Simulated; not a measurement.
# SiGeO+ (doublet): one geometry, many settings

What do other methods and options give for SiGeO+ (doublet) at this geometry, and how long do they take?

Program: an electronic-structure code, Gaussian basis. Level of theory: the settings change from run to run. These are calculated values, not measurements.

20 further runs of the same task are left out: 13 that didn't finish, 7 set aside as unsound or not needed.

### 1 The geometry

The geometry is a PBE0/def2-TZVP stationary point (not a proven minimum) of the parent state, kept for this charge and spin. No spin-orbit coupling is included. The filled d shell of Ge may be among the frozen orbitals whatever the setting's name suggests; the logs give the count.

3 atoms, charge 1, spin multiplicity 2.

Atoms are counted from 1 here; the program's logs count them from 0.

Bond lengths: Ge1–Si2 2.341 Å, Si2–O3 1.517 Å. Angles: Ge1–Si2–O3 180.0°.

### 2 NEVPT2(3,2)/cc-pVDZ

in.yaml

```yaml
crystal:
  periodic: [false, false, false]
  atoms:
    - {symbol: Ge, position_ang: [0.000000, 0.000000, 2.066200]}
    - {symbol: Si, position_ang: [0.000000, 0.000000, -0.274500]}
    - {symbol: O, position_ang: [0.000000, 0.000000, -1.791700]}
basis:
  gaussian: {orbitals: cc-pVDZ}
total_charge: 1
magnetization: {spin_polarized: false, initial_magnetization: 1}
correlation: {method: sc_nevpt2, electrons: outside_noble_gas, active_space: {window: {electrons: 3, orbitals: 2}}}
accuracy: high
```

Started as:

```bash
$ dft run in.yaml --threads 1 --pin off --events-out ev --progress --plain --max-ram 2393MiB
```

Log:

```text
Functional definition: HF
  name "HF"
  cite "Fock, Z. Phys. 61, 126 (1930) doi:10.1007/BF01340294"
  parent pbe
  exchange = exact_x
  correlation = 0
1115 factors; integrals over basis functions are off by at most 4.4e-9 eV
mean field evaluation 1: about -66347.2037 eV, gradient 7.7e1 eV
mean field evaluation 2: about -66347.2183 eV, gradient 7.7e1 eV
mean field evaluation 4: about -66360.4442 eV, gradient 2.0e1 eV
mean field evaluation 8: about -66362.8450 eV, gradient 2.9e-1 eV
mean field evaluation 16: about -66362.8456 eV, gradient 2.2e-8 eV
mean field evaluation 32: about -66361.2768 eV, gradient 1.7e0 eV
mean field evaluation 64: about -66362.8185 eV, gradient 1.3e0 eV
mean field evaluation 96: about -66349.5191 eV, gradient 2.9e-1 eV
mean field evaluation 128: about -66362.4084 eV, gradient 1.2e1 eV
mean field -66362.84559035 eV, -2438.7895930931 hartree, gradient 2.3e-8 eV, S^2 0.750000; 7 other end points of the search recorded, 0 dependent functions left out
reference -66362.84559035 eV, -2438.7895930931 hartree; 27, 26 occupied and 32, 33 virtual orbitals, 1115 factors
state -66362.84559035 eV, -2438.7895930931 hartree
state -66362.84559035 eV, -2438.7895930931 hartree; corrected -66371.76525892 eV, -2439.1173848671 hartree
WARN: 1 active orbitals are nearly empty or full. The corrections depend on them more than the energy does, and are more stable in an active space without them
Total energy: -66371.76525892 eV, -2439.1173848671 hartree
```

It took 17 s on 1 thread of Arm Neoverse V1, shared host.

From the report: 1 determinant; active occupations 2.00, 1.00. The report marks this result as in doubt.

### 3 CCSD on ROHF/cc-pVDZ

Edit in.yaml of step 2 so:

```diff
@@ -10,3 +10,2 @@
 magnetization: {spin_polarized: false, initial_magnetization: 1}
-correlation: {method: sc_nevpt2, electrons: outside_noble_gas, active_space: {window: {electrons: 3, orbitals: 2}}}
-accuracy: high
+correlation: {method: ccsd, electrons: outside_noble_gas}
```

Launched as before.

Log, shortened:

```text
Functional definition: HF
  name "HF"
  cite "Fock, Z. Phys. 61, 126 (1930) doi:10.1007/BF01340294"
  parent pbe
[...]
641 factors; integrals over basis functions are off by at most 6.4e-4 eV
[...]
mean field -66362.84546051 eV, -2438.7895883216 hartree, gradient 3.0e-6 eV, S^2 0.750000; 9 other end points of the search recorded, 0 dependent functions left out
[...]
determinant -66362.84546051 eV, -2438.7895883216 hartree, with singles and doubles -66372.22375067 eV, -2439.1342341279 hartree
determinant -66360.22622589 eV, -2438.6933332248 hartree, with singles and doubles -66368.62404170 eV, -2439.0019472635 hartree
determinant -66359.35667102 eV, -2438.6613776723 hartree, with singles and doubles -66369.11163536 eV, -2439.0198659999 hartree
20 core orbitals not correlated: weight in the atoms' cores, before any rotation towards them, 1.000 or more for the frozen orbitals, at most 0.000 for the correlated occupied ones
reference -66362.84546051 eV, -2438.7895883216 hartree; 7, 6 occupied and 32, 33 virtual orbitals, 641 factors
second order -8.97137741 eV of doubles, -0.04550245 eV of singles
cycle   1  -9.37951718 eV  change   -1.2e-3 eV  update   3.6e-3
[...]
cycle   9  -9.38071546 eV  change   -1.0e-5 eV  update   1.2e-5
WARN: the results are in doubt because among natural orbitals full CI differs from the method by -0.162 eV
Total energy: -66372.22617597 eV, -2439.1343232563 hartree
In doubt: among natural orbitals full CI differs from the method by -0.162 eV
```

Wall time 19 s (1 thread of Arm Neoverse V1, shared host).

From the report: correlation -9.3807 eV; T1 0.038; largest double amplitude 0.07. The program marks this result as in doubt; its last lines say why.

### 4 MP2 on ROHF/6-31G*

Edit in.yaml of step 3 so:

```diff
@@ -7,5 +7,5 @@
 basis:
-  gaussian: {orbitals: cc-pVDZ}
+  gaussian: {orbitals: "6-31G*"}
 total_charge: 1
 magnetization: {spin_polarized: false, initial_magnetization: 1}
-correlation: {method: ccsd, electrons: outside_noble_gas}
+correlation: {method: mp2, electrons: outside_noble_gas}
```

Launched as before.

Log, shortened:

```text
Functional definition: HF
  name "HF"
  cite "Fock, Z. Phys. 61, 126 (1930) doi:10.1007/BF01340294"
  parent pbe
[...]
602 factors; integrals over basis functions are off by at most 8.3e-4 eV
[...]
mean field -66355.50491598 eV, -2438.5198282858 hartree, gradient 2.5e-6 eV, S^2 0.750000; 7 other end points of the search recorded, 0 dependent functions left out
[...]
20 core orbitals not correlated: weight in the atoms' cores, before any rotation towards them, 1.000 or more for the frozen orbitals, at most 0.000 for the correlated occupied ones
reference -66355.50491598 eV, -2438.5198282858 hartree; 7, 6 occupied and 42, 43 virtual orbitals, 602 factors
second order -8.80694821 eV of doubles, -0.04813149 eV of singles
Total energy: -66364.35999569 eV, -2438.8452464626 hartree
```

It took 14 s on 1 thread of Arm Neoverse V1, shared host.

### 5 BCCD(T) on ROHF/cc-pVDZ

Edit in.yaml of step 4 so:

```diff
@@ -7,5 +7,7 @@
 basis:
-  gaussian: {orbitals: "6-31G*"}
+  gaussian: {orbitals: cc-pVDZ}
 total_charge: 1
 magnetization: {spin_polarized: false, initial_magnetization: 1}
-correlation: {method: mp2, electrons: outside_noble_gas}
+correlation: {method: bccd_t, electrons: outside_noble_gas}
+scf: {lower_state_search: off}
+output: {forces: true}
```

Launched as before.

Log, shortened:

```text
Functional definition: HF
  name "HF"
  cite "Fock, Z. Phys. 61, 126 (1930) doi:10.1007/BF01340294"
  parent pbe
[...]
641 factors; integrals over basis functions are off by at most 6.4e-4 eV
[...]
mean field -66362.84546051 eV, -2438.7895883216 hartree, gradient 3.0e-6 eV, S^2 0.750000; 0 other end points of the search recorded, 0 dependent functions left out
20 core orbitals not correlated: weight in the atoms' cores, before any rotation towards them, 1.000 or more for the frozen orbitals, at most 0.000 for the correlated occupied ones
reference -66362.84546051 eV, -2438.7895883216 hartree; 7, 6 occupied and 32, 33 virtual orbitals, 641 factors
second order -8.97137741 eV of doubles, -0.04550245 eV of singles
cycle   1  -8.52520852 eV  change    4.9e-1 eV  update   1.8e-1
[...]
cycle  20  -9.29904266 eV  change    5.7e-7 eV  update   1.3e-6
perturbative correction -0.56098400 eV, -0.0206157818 hartree
[...]
Total energy: -66372.70548717 eV, -2439.1519376180 hartree
Atom 0 at     0.000000     0.000000     2.066200 Å, force    -0.000000     0.000000     2.316952 eV/Å
Atom 1 at     0.000000     0.000000    -0.274500 Å, force    -0.000000    -0.000000    -0.555209 eV/Å
Atom 2 at     0.000000     0.000000    -1.791700 Å, force     0.000000    -0.000000    -1.761743 eV/Å
Dipole moment:     0.000000     0.000000     0.632127 e Å
Checks for a lower state left out: starts, cluster_reference, orbital_swaps, neighbouring_geometries, increment
```

Run time: 8 s. Hardware: 1 thread of Arm Neoverse V1, shared host.

From the report: correlation -9.8600 eV; largest double amplitude 0.07.

### 6 MP2 on ROHF/cc-pVDZ

Edit in.yaml of step 5 so:

```diff
@@ -10,4 +10,4 @@
 magnetization: {spin_polarized: false, initial_magnetization: 1}
-correlation: {method: bccd_t, electrons: outside_noble_gas}
-scf: {lower_state_search: off}
+correlation: {method: mp2, electrons: outside_noble_gas}
+scf: {lower_state_search: light}
 output: {forces: true}
```

The command is unchanged.

Log, shortened:

```text
Functional definition: HF
  name "HF"
  cite "Fock, Z. Phys. 61, 126 (1930) doi:10.1007/BF01340294"
  parent pbe
[...]
641 factors; integrals over basis functions are off by at most 6.4e-4 eV
[...]
mean field -66362.84546051 eV, -2438.7895883216 hartree, gradient 3.0e-6 eV, S^2 0.750000; 8 other end points of the search recorded, 0 dependent functions left out
[...]
20 core orbitals not correlated: weight in the atoms' cores, before any rotation towards them, 1.000 or more for the frozen orbitals, at most 0.000 for the correlated occupied ones
reference -66362.84546051 eV, -2438.7895883216 hartree; 7, 6 occupied and 32, 33 virtual orbitals, 641 factors
second order -8.97137741 eV of doubles, -0.04550245 eV of singles
[...]
Total energy: -66371.86234038 eV, -2439.1209525449 hartree
Atom 0 at     0.000000     0.000000     2.066200 Å, force     0.000000    -0.000000     2.327055 eV/Å
Atom 1 at     0.000000     0.000000    -0.274500 Å, force    -0.000000     0.000000    -0.269761 eV/Å
Atom 2 at     0.000000     0.000000    -1.791700 Å, force    -0.000000    -0.000000    -2.057293 eV/Å
Dipole moment:     0.000000    -0.000000     0.575502 e Å
```

Wall time 14 s (1 thread of Arm Neoverse V1, shared host).

### 7 CCSD/STO-3G

in.yaml

```yaml
crystal:
  periodic: [false, false, false]
  atoms:
    - {symbol: Ge, position_ang: [0.000000, 0.000000, 2.066200]}
    - {symbol: Si, position_ang: [0.000000, 0.000000, -0.274500]}
    - {symbol: O, position_ang: [0.000000, 0.000000, -1.791700]}
basis:
  gaussian: {orbitals: STO-3G}
total_charge: 1
magnetization: {spin_polarized: true, initial_magnetization: 1}
hamiltonian: {xc: {name: PBE}}
correlation: {method: ccsd, electrons: outside_noble_gas}
accuracy: high
```

The command is unchanged.

Log, shortened:

```text
Functional definition: PBE
  name "PBE"
  cite "Perdew, Burke & Ernzerhof, Phys. Rev. Lett. 77, 3865 (1996) doi:10.1103/PhysRevLett.77.3865"
  parent pbe
[...]
470 factors; integrals over basis functions are off by at most 3.0e-8 eV
[...]
mean field -65645.54251635 eV, -2412.4291913290 hartree, gradient 1.8e-8 eV, S^2 0.832451; 11 other end points of the search recorded, 0 dependent functions left out
20 core orbitals not correlated, not the lowest: weight in the atoms' cores, before any rotation towards them, 0.875 or more for the frozen orbitals, at most 0.042 for the correlated occupied ones
reference -65601.95994507 eV, -2410.8275613756 hartree; 7, 6 occupied and 5, 6 virtual orbitals, 470 factors
second order -5.81242454 eV of doubles, -0.77371959 eV of singles
cycle   1  -3.77963983 eV  change     2.6e0 eV  update   3.8e-1
[...]
cycle  33  -5.36610744 eV  change  -4.1e-10 eV  update  9.6e-10
WARN: the results are in doubt because among natural orbitals full CI differs from the method by -0.531 eV
Total energy: -65607.32605250 eV, -2411.0247621867 hartree
In doubt: among natural orbitals full CI differs from the method by -0.531 eV
```

Wall time 38 s (1 thread of Arm Neoverse V1, shared host).

From the report: ⟨S²⟩ of the determinant 0.832 (pure doublet: 0.75); correlation -5.3661 eV; T1 0.034; largest double amplitude 0.10. The orbitals are Kohn-Sham ones, so correlation energy and T1 don't compare with those on Hartree-Fock orbitals. The program marks this result as in doubt; its last lines say why.

### 8 The runs in one table

 † marks a result that the program doubts.

| level | correlated | functions | energy (eV) | time |
| --- | --- | --- | --- | --- |
| NEVPT2(3,2)/cc-pVDZ † | outside noble gas | 59 | -66371.7653 | 17 s |
| CCSD on ROHF/cc-pVDZ † | outside noble gas | 59 | -66372.2262 | 19 s |
| MP2 on ROHF/6-31G* | outside noble gas | 69 | -66364.3600 | 14 s |
| BCCD(T) on ROHF/cc-pVDZ | outside noble gas | 59 | -66372.7055 | 8 s |
| MP2 on ROHF/cc-pVDZ | outside noble gas | 59 | -66371.8623 | 14 s |
| CCSD/STO-3G (on PBE orbitals) † | outside noble gas | 32 | -65607.3261 | 38 s |

### 9 Outcome

| quantity | value |
| --- | --- |
| runs | 6 |
| quickest | BCCD(T) on ROHF/cc-pVDZ, 8 s |
| slowest | CCSD/STO-3G (on PBE orbitals) †, 38 s |

What this shows: Total energies in different bases, with other cores or another treatment of relativity can't be set against each other. CCSD/STO-3G (on PBE orbitals) † took 5 times as long as BCCD(T) on ROHF/cc-pVDZ; the jobs differ in more than the method.
